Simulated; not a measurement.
# BN: Zr on a B site, part 2 of 4

What does Zr on a B site do to the electrons of BN (P6_3/mmc host)? The defect is relaxed in a supercell and its densities are compared with the perfect crystal's.

DFT PBE, scalar-relativistic, plane waves, PAW.

## 4. The neutral defect

The COD entry's cell or inner coordinates are ideal or old and differ from later refinements, so a difference from it is no clean test against experiment.

Contents of input.yaml:

```yaml
crystal:
  lattice:
    - [3.74736, -2.163539, -6.6357]
    - [3.74736, -2.163539, 6.6357]
    - [-7.49472, -4.327079, 0.0]
  atoms:
    - { symbol: Zr, position: [0.8160166104, 0.8832898478, 0.8404137721], spin: -0.17 }
    - { symbol: B, position: [0.1943989605, 0.4615228672, 0.8305258717] }
    - { symbol: B, position: [0.3635517349, 0.6143469005, 0.6597781426] }
    - { symbol: B, position: [0.8581072137, 0.1366576217, 0.6625399652] }
    - { symbol: B, position: [0.0227802145, 0.2975428331, 0.4971610179] }
    - { symbol: B, position: [0.5261102015, 0.7845295757, 0.4940534561] }
    - { symbol: B, position: [0.6912241662, 0.9613084666, 0.3327796169] }
    - { symbol: B, position: [0.1892252799, 0.4592463941, 0.3288261979] }
    - { symbol: B, position: [0.3563871116, 0.6297937535, 0.1650335208] }
    - { symbol: B, position: [0.8584234083, 0.1262915672, 0.1684958149] }
    - { symbol: B, position: [0.0236787537, 0.3044788542, -0.0028155759] }
    - { symbol: B, position: [0.5294529441, 0.7857972522, 0.0017707421] }
    - { symbol: B, position: [0.6354666101, 0.3749222413, 0.8339963889] }
    - { symbol: B, position: [0.1529788875, 0.8661530995, 0.8352915335] }
    - { symbol: B, position: [0.3016520066, 0.0455523769, 0.6681827337] }
    - { symbol: B, position: [0.8014841388, 0.5438869749, 0.6672252415] }
    - { symbol: B, position: [0.9682520903, 0.7099037039, 0.4999704758] }
    - { symbol: B, position: [0.464050712, 0.2158446227, 0.5020189611] }
    - { symbol: B, position: [0.6306943055, 0.3831325173, 0.334517018] }
    - { symbol: B, position: [0.1327346956, 0.8812323682, 0.335730092] }
    - { symbol: B, position: [0.304435303, 0.0455344507, 0.1699535147] }
    - { symbol: B, position: [0.7987652049, 0.5472592332, 0.1679136955] }
    - { symbol: B, position: [0.9805743197, 0.7008019049, 0.0042513311] }
    - { symbol: B, position: [0.4686563315, 0.2129339492, 0.0013556064] }
    - { symbol: "N", position: [0.4668991148, 0.2119315988, 0.8347401944] }
    - { symbol: "N", position: [0.9856612278, 0.6959022021, 0.8355376671] }
    - { symbol: "N", position: [0.1393024416, 0.873370889, 0.6681186598] }
    - { symbol: "N", position: [0.6335108246, 0.3773982514, 0.6681433139] }
    - { symbol: "N", position: [0.8008540196, 0.5458531636, 0.499915973] }
    - { symbol: "N", position: [0.2966039629, 0.0494758864, 0.5016949811] }
    - { symbol: "N", position: [0.4632715163, 0.2172141943, 0.3350972629] }
    - { symbol: "N", position: [0.9649699937, 0.7149021594, 0.3343130816] }
    - { symbol: "N", position: [0.1379243554, 0.8771101542, 0.1688166691] }
    - { symbol: "N", position: [0.629670878, 0.3832629087, 0.1676019954] }
    - { symbol: "N", position: [0.8042361061, 0.5419780074, 0.0012911975] }
    - { symbol: "N", position: [0.3063535274, 0.0407786114, 0.0019191775] }
    - { symbol: "N", position: [0.8649959617, 0.1476010259, 0.8294538179], spin: 0.2 }
    - { symbol: "N", position: [0.3674152063, 0.6195985739, 0.8306658386] }
    - { symbol: "N", position: [0.5309021129, 0.7595168253, 0.6498258614], spin: 0.2 }
    - { symbol: "N", position: [0.0262422286, 0.3001648088, 0.6631206018] }
    - { symbol: "N", position: [0.1883985679, 0.4578810899, 0.4942221097] }
    - { symbol: "N", position: [0.6936920775, 0.9587047759, 0.4985630163] }
    - { symbol: "N", position: [0.8545085188, 0.1321458333, 0.334407781] }
    - { symbol: "N", position: [0.3526059233, 0.6269558167, 0.3278699606] }
    - { symbol: "N", position: [0.5242496718, 0.7933683026, 0.1676462617] }
    - { symbol: "N", position: [0.0226814545, 0.292535324, 0.1621662228] }
    - { symbol: "N", position: [0.1923588518, 0.4683445775, -0.0017945002] }
    - { symbol: "N", position: [0.7029183791, 0.9468942655, 0.0123739392], spin: 0.2 }
magnetization:
  spin_polarized: true
basis:
  ecutwfc: 420
  fft_grid_basis: typed
kpoints:
  mp_grid: { grid: [2, 2, 2] }
hamiltonian:
  xc: pbe
  pseudopotentials: { kind: paw }
scf:
  occupations: { method: gaussian, width: 0.05 }
output:
  forces: true
  stress: false
  eigenvalues: true
  bader: true
  write_density: true
  volumetric_format: npy
  populations: true
```

Launch:

```bash
$ dft run input.yaml --threads 4 --pin off --max-ram 10240MiB --backend cpu --events-out ev --progress --plain --runs-dir out
```

Output:

```text
Warning: RAYON_NUM_THREADS=4 ignored (pool sized by the plan → 4); use --threads N
[... 10 set-up lines as earlier in the session ...]
Crystal: 48 atoms, lattice volume = 430.395 Å³
Basis set: ecut = 420 eV, 8413 PW (Γ), exchange–correlation on 108×108×120 points (8 copies of the dense FFT grid, shifted against one another)
Bands: 149, of which v1, the nominal top of the filled ones, is band 101 counted from 1 (100 counted from 0)
[... 2 set-up lines as earlier in the session ...]
Magnetic group: BNS 1.1 (UNI 1), of the structure as read, at distance tolerance 7.6e-5 Å
k-points: 8
[... 7 set-up lines as earlier in the session ...]
Initial density: superposition of atomic densities (chi_scale 0.1, normalization cell, long waves kept (reshape's long-wave potential 0.23 eV rms))
Starting moments: Σ|m| = 0.77 μB on 4 of 48 sites
[... 2 set-up lines as earlier in the session ...]
SCF iter   1: F=—  HF=-17045.829873 eV  |F-HF|=—  |Δ(HF+E_count)|=         —  Δρ=7.13e-2 (↑6.88e-2 ↓7.13e-2)  dr2=8.80e1  dr2_m=1.71e-1  M=-0.965 μB ∫|m|=1.010 μB  β_m=0.30  ethr=3.10e-3  ⟨swp⟩=6.0  Hψ=10603  notcnv=0  defer=368
Mixer restart at iter 1: flushing history
preconditioner: auto → Resta (q_TF=auto, 2.403 Å⁻¹)  ε∞=3.4  [insulator: Δε(μ)=0.101 eV  Ē_g=16.142 eV  σ=0.050 eV  W_gap=0.85  n_scr=94 (ndim 8)  ℏωp=24.9 eV  f_vac=0.000  D(μ)=2.06/eV (n_scr^D=2)  ε∞_Penn≈3.4]
spin=Collinear: Resta preconditioning applied to the charge; magnetization (m = ρ↑ − ρ↓) channel mixes plain (no charge-response kernel on spin).
SCF iter   2: F=—  HF=-17037.911701 eV  |F-HF|=—  |Δ(HF+E_count)|=    7.92e0  Δρ=4.34e-2 (↑4.12e-2 ↓4.34e-2)  dr2=3.28e1  dr2_m=8.65e-2  M=-1.000 μB ∫|m|=1.049 μB  β_m=0.50  ethr=3.10e-3  ⟨swp⟩=3.0  Hψ=4516  notcnv=0  defer=683
SCF iter   3: F=—  HF=-17040.515828 eV  |F-HF|=—  |Δ(HF+E_count)|=    2.60e0  Δρ=1.29e-2 (↑1.26e-2 ↓1.29e-2)  dr2=3.11e0  dr2_m=5.58e-3  M=-1.000 μB ∫|m|=1.057 μB  β_m=0.64  ethr=3.10e-3  ⟨swp⟩=3.0  Hψ=4164  notcnv=0  defer=683
SCF iter   4: F=—  HF=-17040.663449 eV  |F-HF|=—  |Δ(HF+E_count)|=   1.48e-1  Δρ=3.42e-3 (↑3.21e-3 ↓3.42e-3)  dr2=1.82e-1  dr2_m=1.48e-3  M=-1.000 μB ∫|m|=1.071 μB  β_m=0.82  ethr=1.55e-3  ⟨swp⟩=3.0  Hψ=4100  notcnv=0  defer=674
SCF iter   5: F=—  HF=-17040.727948 eV  |F-HF|=—  |Δ(HF+E_count)|=         —  Δρ=8.85e-4 (↑8.85e-4 ↓8.85e-4)  dr2=1.18e-2  dr2_m=1.03e-4  M=-1.000 μB ∫|m|=1.079 μB  β_m=0.82  ethr=9.03e-5  ⟨swp⟩=2.1  Hψ=4079  notcnv=0  defer=674
Mixer restart at iter 5: flushing history
SCF iter   6: F=—  HF=-17040.739336 eV  |F-HF|=—  |Δ(HF+E_count)|=   1.14e-2  Δρ=4.58e-4 (↑4.58e-4 ↓4.55e-4)  dr2=3.08e-3  dr2_m=1.98e-5  M=-1.000 μB ∫|m|=1.081 μB  β_m=0.80  ethr=5.85e-6  ⟨swp⟩=2.0  Hψ=3896  notcnv=0  defer=674
SCF iter   7: F=—  HF=-17040.740321 eV  |F-HF|=—  |Δ(HF+E_count)|=   9.85e-4  Δρ=2.14e-4 (↑2.06e-4 ↓2.14e-4)  dr2=7.60e-4  dr2_m=4.96e-6  M=-1.000 μB ∫|m|=1.082 μB  β_m=0.82  ethr=1.53e-6  ⟨swp⟩=2.0  Hψ=3848  notcnv=0  defer=674
SCF iter   8: F=—  HF=-17040.740763 eV  |F-HF|=—  |Δ(HF+E_count)|=   4.42e-4  Δρ=6.07e-5 (↑6.02e-5 ↓6.07e-5)  dr2=7.47e-5  dr2_m=6.45e-7  M=-1.000 μB ∫|m|=1.083 μB  β_m=0.85  ethr=3.78e-7  ⟨swp⟩=2.0  Hψ=3551  notcnv=0  defer=674
SCF iter   9: F=—  HF=-17040.740892 eV  |F-HF|=—  |Δ(HF+E_count)|=   1.29e-4  Δρ=1.81e-5 (↑1.71e-5 ↓1.81e-5)  dr2=5.85e-6  dr2_m=2.26e-8  M=-1.000 μB ∫|m|=1.083 μB  β_m=0.85  ethr=3.72e-8  ⟨swp⟩=2.0  Hψ=3921  notcnv=0  defer=674
SCF iter  10: F=—  HF=-17040.740897 eV  |F-HF|=—  |Δ(HF+E_count)|=   5.21e-6  Δρ=6.13e-6 (↑6.13e-6 ↓6.13e-6)  dr2=5.90e-7  dr2_m=1.59e-9  M=-1.000 μB ∫|m|=1.083 μB  β_m=0.85  ethr=2.91e-9  ⟨swp⟩=2.0  Hψ=3906  notcnv=0  defer=674
SCF iter  11: F=—  HF=-17040.740898 eV  |F-HF|=—  |Δ(HF+E_count)|=   2.67e-7  Δρ=2.15e-6 (↑2.01e-6 ↓2.15e-6)  dr2=5.77e-8  dr2_m=2.31e-10  M=-1.000 μB ∫|m|=1.084 μB  β_m=0.77  ethr=2.94e-10  ⟨swp⟩=2.0  Hψ=3976  notcnv=0  defer=674
SCF iter  12: F=-17040.740898 eV  HF=-17040.740898 eV  |F-HF|=2.32e-9  |Δ(HF+E_count)|=   1.82e-8  Δρ=4.35e-7 (↑3.94e-7 ↓4.35e-7)  dr2=2.76e-9  dr2_m=7.45e-11  M=-1.000 μB ∫|m|=1.084 μB  ethr=2.87e-11  ⟨swp⟩=19.2  Hψ=18360  notcnv=0
SCF 1 converged in 12 iterations: F = -17040.740898 eV  dr2 = 2.76e-9
SCF converged after 12 iterations
Magnetization: -1.0000 μB (100.0000 up, 101.0000 down)
Absolute magnetization: 1.0864 μB (∫|ρ↑−ρ↓|, with the PAW one-centre terms)
Spin contamination: 0.0027 ħ² per cell (⟨S²⟩ above its minimum at these occupations)
Per-site moments (μB) at R_I (Å): [(-0.1725595293949012, 0.82025213660158), (-0.00048610471994874413, 0.5921368378730673), (-0.0033957358273621345, 0.5795981076409481), (-0.0026318902510958607, 0.5807020304560833), (-0.00043237595994129787, 0.5870992649152511), (-0.0013900535042001088, 0.580737955134548), (-0.0013473647061380165, 0.5921041727151352), (-0.002538056830869477, 0.5924047422819824), (-0.00032594612449849596, 0.5870980635471708), (-0.0008737952874450849, 0.58229717570066), (-0.0022195653831066807, 0.5818456746057121), (-0.0022736222221313948, 0.5801583736395337), (-0.0013865076613917447, 0.5926579185301913), (-0.005955160636492353, 0.5930594290881571), (-0.0014906218907316466, 0.5932674937500427), (-0.04595017287778934, 0.5985054540969347), (-0.002447693231162178, 0.591582916475253), (-0.004851550677695951, 0.5923337334516472), (-0.005026411639188366, 0.5926649195792686), (-0.0017943255761253476, 0.5927523944164541), (-0.004796293330269715, 0.5907876371413111), (-0.0020834093763804616, 0.594148433469995), (-0.013595978046019572, 0.5938257393731342), (-0.0009148087939000511, 0.592346511595187), (0.0008457296976647195, 0.592346511595187), (0.00541802436621143, 0.6030260844502665), (-0.00253751236068991, 0.5938610140910396), (-0.0076209985020848706, 0.5923337334516472), (-0.0082846165750877, 0.591582916475253), (0.00012267264574020878, 0.5927523944164541), (-0.0016888423694085702, 0.5907876371413111), (9.878672443185065e-5, 0.5933411746635142), (1.7647578739498042e-5, 0.5938257393731342), (0.00011800182881869278, 0.5929982940957197), (-0.004696978104678292, 0.5949591512750562), (0.0012393106781833012, 0.5930594290881571), (0.0022475895210107935, 0.5807020304560833), (0.00034197793375206014, 0.5921368378730673), (-0.005610218409540703, 0.5795981076409481), (-0.0002019323044220968, 0.5870992649152511), (-0.0004946927389544429, 0.5873003122309307), (-0.0027241444643527125, 0.5921041727151352), (-1.5926242387049517e-6, 0.5884753252481393), (-4.9629150132601875e-5, 0.587302139263768), (-0.00047736232132583264, 0.5870980635471708), (-0.003671463859655552, 0.5948915318618191), (5.342841431595906e-5, 0.5884284104822195), (0.0019938066848647932, 0.5801583736395337)]
Free energy (F): -17040.740898 eV
Harris-Foulkes:  -17040.740898 eV  (|F-HF|=2.32e-9)
Internal energy: -17040.739825 eV  (E = F + TS)
E sigma→0 (E₀):  -17040.740361 eV
Entropy (-TS):   -0.001073 eV (-0.022 meV/atom)
Fermi energy:    8.755680 eV
--- Per-component energies (eV) ---
  E_band       = -484.501535
  E_kinetic    = 4718.275533
  E_local      = -9007.543851  (includes V_loc(G=0)·N_el)
  E_nonlocal   = 1460.407392
  E_hartree    = 2941.744270
  E_xc         = -2352.292319
  E_vxc        = -2911.470275  (∫ρ·V_xc dr)
  E_paw        = -7840.746998  (= ΣΔE_a)
  E_vpaw       = -627.661300  (= ΣTr[D̂ρ^β])
  E_aug_tail   = 0.002413  (compensation charges beyond the density's cutoff)
  E_ewald      = -6960.586265
  E_smearing   = -0.001073  (= −TS)
  E_closure    = 0.000000  (closes the sum)
  Σ components = -17040.740898   (vs F -17040.740898, Δ=0.00e0)
--- Forces (eV/Å), atoms counted from 1 ---
  atom   1  Zr     0.01641106     0.04245824     0.00664641
  atom   2  B     -0.00404206    -0.00182479     0.02228992
  atom   3  B     -0.00451691     0.02066667    -0.02860547
  atom   4  B     -0.00623893    -0.00859517    -0.01049339
  atom   5  B      0.00128547     0.00669531    -0.00258933
  atom   6  B     -0.00441308     0.01577565     0.02286437
  atom   7  B     -0.00013573     0.00457060    -0.00399127
  atom   8  B     -0.00112036     0.00509099     0.00202865
  atom   9  B      0.00693277     0.00301984    -0.00076143
  atom  10  B     -0.00446784     0.00079358     0.02168847
  atom  11  B     -0.00734447     0.00279743    -0.00921552
  atom  12  B      0.00604304    -0.02173501    -0.02735614
  atom  13  B     -0.01034937    -0.00316387     0.01103102
  atom  14  B     -0.00379790    -0.00867617     0.03475261
  atom  15  B     -0.00315938    -0.00041298     0.00079849
  atom  16  B     -0.00421857     0.02014784    -0.01590142
  atom  17  B      0.01928827     0.00394919    -0.01712519
  atom  18  B     -0.00601200     0.00063231    -0.00518167
  atom  19  B      0.00639602     0.00936759    -0.02434572
  atom  20  B      0.02008142     0.00739623    -0.01169414
  atom  21  B     -0.00382251     0.00208299    -0.02336558
  atom  22  B      0.01164473     0.00575422     0.01346509
  atom  23  B     -0.00246810    -0.01254479     0.01269556
  atom  24  B     -0.01635828     0.00579368     0.00619512
  atom  25  N      0.00643242    -0.00117357    -0.00228058
  atom  26  N      0.00325770     0.00913050     0.01122548
  atom  27  N      0.00292002     0.00343961    -0.00254411
  atom  28  N      0.01252306    -0.00826832    -0.00403242
  atom  29  N     -0.01381206    -0.01837783     0.01695899
  atom  30  N     -0.00295904    -0.00256439     0.00794705
  atom  31  N      0.00398289    -0.00215019     0.02090723
  atom  32  N     -0.01436318    -0.00860709     0.00760391
  atom  33  N     -0.00676363    -0.00573493     0.01025333
  atom  34  N     -0.00478500    -0.00525341     0.00537171
  atom  35  N     -0.00704997     0.00555582    -0.01221543
  atom  36  N      0.00997230    -0.00557798    -0.00357065
  atom  37  N      0.00376906    -0.00434639    -0.00294974
  atom  38  N      0.00330069     0.00038366     0.01498265
  atom  39  N      0.00148418    -0.04087844    -0.01114744
  atom  40  N      0.00239944     0.00032624    -0.00149204
  atom  41  N      0.00336476    -0.01130913     0.00411492
  atom  42  N     -0.01292207    -0.00679668    -0.00891958
  atom  43  N     -0.00161410     0.00076476    -0.00456881
  atom  44  N      0.00161446    -0.01191618    -0.01365565
  atom  45  N     -0.00319343     0.00445916     0.01009517
  atom  46  N      0.00314647    -0.00072445    -0.00570015
  atom  47  N      0.00301343     0.00540740    -0.00351964
  atom  48  N      0.00067593     0.00416552    -0.00675073
  max |Σ_I F_I| component: 5.71e-5 eV/Å
--- Band table (eV; the first three rows and the last of 16) ---
[... 4 lines left out ...]
--- Löwdin populations: 48 sites ---
  site symbol       q [e]    m [muB]
     0     Zr     10.8225    -0.4874
     1      B      2.6129    -0.0020
     2      B      2.6462    -0.0139
     3      B      2.6608    -0.0084
     4      B      2.6180    -0.0024
     5      B      2.6436    -0.0062
     6      B      2.6138    -0.0059
     7      B      2.6156    -0.0109
     8      B      2.6215    -0.0014
     9      B      2.6529    -0.0049
    10      B      2.6709    -0.0100
    11      B      2.6485    -0.0061
    12      B      2.6002    -0.0054
    13      B      2.6820    -0.0260
    14      B      2.5911    -0.0069
    15      B      2.7502    -0.1888
    16      B      2.6121    -0.0088
    17      B      2.6037    -0.0207
    18      B      2.6037    -0.0214
    19      B      2.5980    -0.0080
    20      B      2.6217    -0.0183
    21      B      2.5995    -0.0083
    22      B      2.6937    -0.0577
    23      B      2.5920    -0.0045
    24      N      5.3281     0.0015
    25      N      5.3184     0.0113
    26      N      5.3354    -0.0052
    27      N      5.3288    -0.0138
    28      N      5.3278    -0.0140
    29      N      5.3332     0.0003
    30      N      5.3353    -0.0038
    31      N      5.3336    -0.0000
    32      N      5.3291     0.0007
    33      N      5.3337     0.0003
    34      N      5.3351    -0.0096
    35      N      5.3314     0.0025
    36      N      5.3971     0.0044
    37      N      5.3483     0.0008
    38      N      5.4052    -0.0118
    39      N      5.3392    -0.0002
    40      N      5.3380    -0.0005
    41      N      5.3490    -0.0046
    42      N      5.3387     0.0001
    43      N      5.3385     0.0000
    44      N      5.3387    -0.0005
    45      N      5.3478    -0.0061
    46      N      5.3404     0.0002
    47      N      5.3952     0.0038
  spilling = 0.006859 (of n_electrons = 201.000000)
--- Bader charges: 48 sites ---
  site symbol  charge [e]  shift [e]    m [muB]
     0     Zr      2.0142     0.0019    -0.4132
     1      B      2.2241     0.0005    -0.0008
     2      B      2.2197     0.0005    -0.0053
     3      B      2.2193     0.0005    -0.0032
     4      B      2.2339     0.0005    -0.0007
     5      B      2.2197     0.0005    -0.0023
     6      B      2.2217     0.0005    -0.0022
     7      B      2.2197     0.0005    -0.0041
     8      B      2.2332     0.0005    -0.0005
     9      B      2.2180     0.0005    -0.0014
    10      B      2.2117     0.0005    -0.0034
    11      B      2.2249     0.0005    -0.0024
    12      B      2.2276     0.0005    -0.0024
    13      B      2.1782     0.0005    -0.0114
    14      B      2.2247     0.0005    -0.0026
    15      B      2.0525     0.0005    -0.1120
    16      B      2.2225     0.0005    -0.0040
    17      B      2.2203     0.0005    -0.0079
    18      B      2.2209     0.0005    -0.0082
    19      B      2.2247     0.0005    -0.0030
    20      B      2.2171     0.0005    -0.0077
    21      B      2.2228     0.0005    -0.0034
    22      B      2.1631     0.0005    -0.0270
    23      B      2.2259     0.0005    -0.0016
    24      N     -2.2162     0.0005    -0.0023
    25      N     -2.2783     0.0005    -0.0751
    26      N     -2.2208     0.0005    -0.0105
    27      N     -2.2273     0.0005    -0.0474
    28      N     -2.2300     0.0005    -0.0509
    29      N     -2.2228     0.0005    -0.0067
    30      N     -2.2233     0.0005    -0.0120
    31      N     -2.2225     0.0005    -0.0047
    32      N     -2.2269     0.0005    -0.0185
    33      N     -2.2231     0.0005    -0.0062
    34      N     -2.2231     0.0005    -0.0186
    35      N     -2.2226     0.0005    -0.0086
    36      N     -2.0354     0.0003    -0.0181
    37      N     -2.2224     0.0004    -0.0034
    38      N     -2.0281     0.0002    -0.0313
    39      N     -2.2287     0.0005    -0.0024
    40      N     -2.2289     0.0005    -0.0062
    41      N     -2.2230     0.0004    -0.0085
    42      N     -2.2277     0.0005    -0.0025
    43      N     -2.2277     0.0005    -0.0035
    44      N     -2.2296     0.0005    -0.0033
    45      N     -2.2235     0.0004    -0.0148
    46      N     -2.2284     0.0005    -0.0025
    47      N     -2.0199     0.0005    -0.0114
  estimated error of the sums over rays = 5.7e-4 e
```

Run time: 3 min. Hardware: 4 threads of Arm Neoverse V1, shared host; peak memory 2.1 GiB.

Spin density, up less down.

Spin density, up less down in a lattice plane of the grid's cell (edges 7.92 and 7.92 Å, at 0.829 of the third edge), which holds Zr and B and N.

Ten even steps from ' ' (-48.20 × 10⁻³ e/Å³) to '@' (21.75 × 10⁻³ e/Å³):
```
++++++++******************************==::::::--
++++==++**************************==::    ..::==
++++++**++++********************++::..  ::++++++
******++++++********************++++==::==******
%%##********************************++==++**##%%
##%%##******************************++++++##@@@@
@@%%##************************************######
####**************************************##**##
************************************************
************************************************
************************************************
************************************************
************************************************
************************************************
********************######**************########
##******************######************##########
**********************####**********############
************************************####%%%%##**
************************************######******
++******************************************++++
```
Columns run along the first of these edges and rows up along the second, over one cell in 24 and 20 even steps from the bottom left corner. Atoms in the plane (fractional): Zr at (0.82, 0.88), B at (0.19, 0.46), B at (0.64, 0.37), B at (0.15, 0.87), N at (0.47, 0.21), N at (0.99, 0.70), N at (0.86, 0.15), N at (0.37, 0.62).

**What does the spin density show?**

- The supercell carries 1.0 μB.
- The unpaired spin is partly localised: about 55 % lies on the atoms within 3.2 Å of the site, which are 25 % of all atoms; the largest shares are on one Zr atom 1.2 Å from the site (40 %), one N atom 3.6 Å from the site (under 10 %), two N atoms 4.2 Å from the site (15 % together) and one B atom 3.7 Å from the site (under 10 %).

Density of the defect cell less that of the perfect one in a lattice plane of the grid's cell (edges 7.92 and 7.92 Å, at 0.829 of the third edge), which holds Zr and B and N.

Values in e/Å³, 12 rows by 12 columns:
```
 0.04 -0.10 -0.04  0.16  0.03  0.00 -0.02 -0.22 -0.45  1.96  3.86  1.65
-0.31  0.01  0.04  0.09  0.01  0.00 -0.03 -0.10  0.18  3.56  3.61  0.38
-0.45  0.65  0.12  0.02  0.00 -0.06 -0.05  0.01  0.14  0.83  0.27 -1.03
 1.50  0.30  0.03  0.03  0.07 -0.26 -0.08  0.00  0.02  0.03 -0.25 -0.78
 0.24  0.04  0.04  0.17  0.15 -0.10 -0.02  0.00  0.01  0.00 -0.07  0.18
 0.02  0.05  0.05  0.09 -0.04 -0.01  0.00 -0.01 -0.01  0.03  0.01  0.02
 0.02  0.10 -0.05 -0.06 -0.02  0.00 -0.02 -0.04 -0.03  0.06  0.01  0.01
 0.04  0.00 -0.07 -0.03 -0.01 -0.02 -0.04  0.11  0.02  0.02  0.02  0.05
 0.05 -0.02 -0.01 -0.01 -0.03 -0.20  0.15  0.14  0.02  0.03  0.24  0.48
-0.12 -0.01  0.00 -0.01 -0.10 -0.24  0.20  0.03  0.01  0.14  1.10 -0.04
-0.03  0.00 -0.01 -0.01 -0.04 -0.03  0.01 -0.01 -0.05 -0.16 -0.69 -0.84
 0.05 -0.02 -0.06  0.02  0.02  0.00 -0.01 -0.07 -0.33 -0.64  0.33  0.38
```
Columns run along the first of these edges and rows up along the second, over one cell in 12 and 12 even steps from the bottom left corner. Atoms in the plane (fractional): Zr at (0.82, 0.88), B at (0.19, 0.46), B at (0.64, 0.37), B at (0.15, 0.87), N at (0.47, 0.21), N at (0.99, 0.70), N at (0.86, 0.15), N at (0.37, 0.62).

(Part 2 of 4 ends here.)
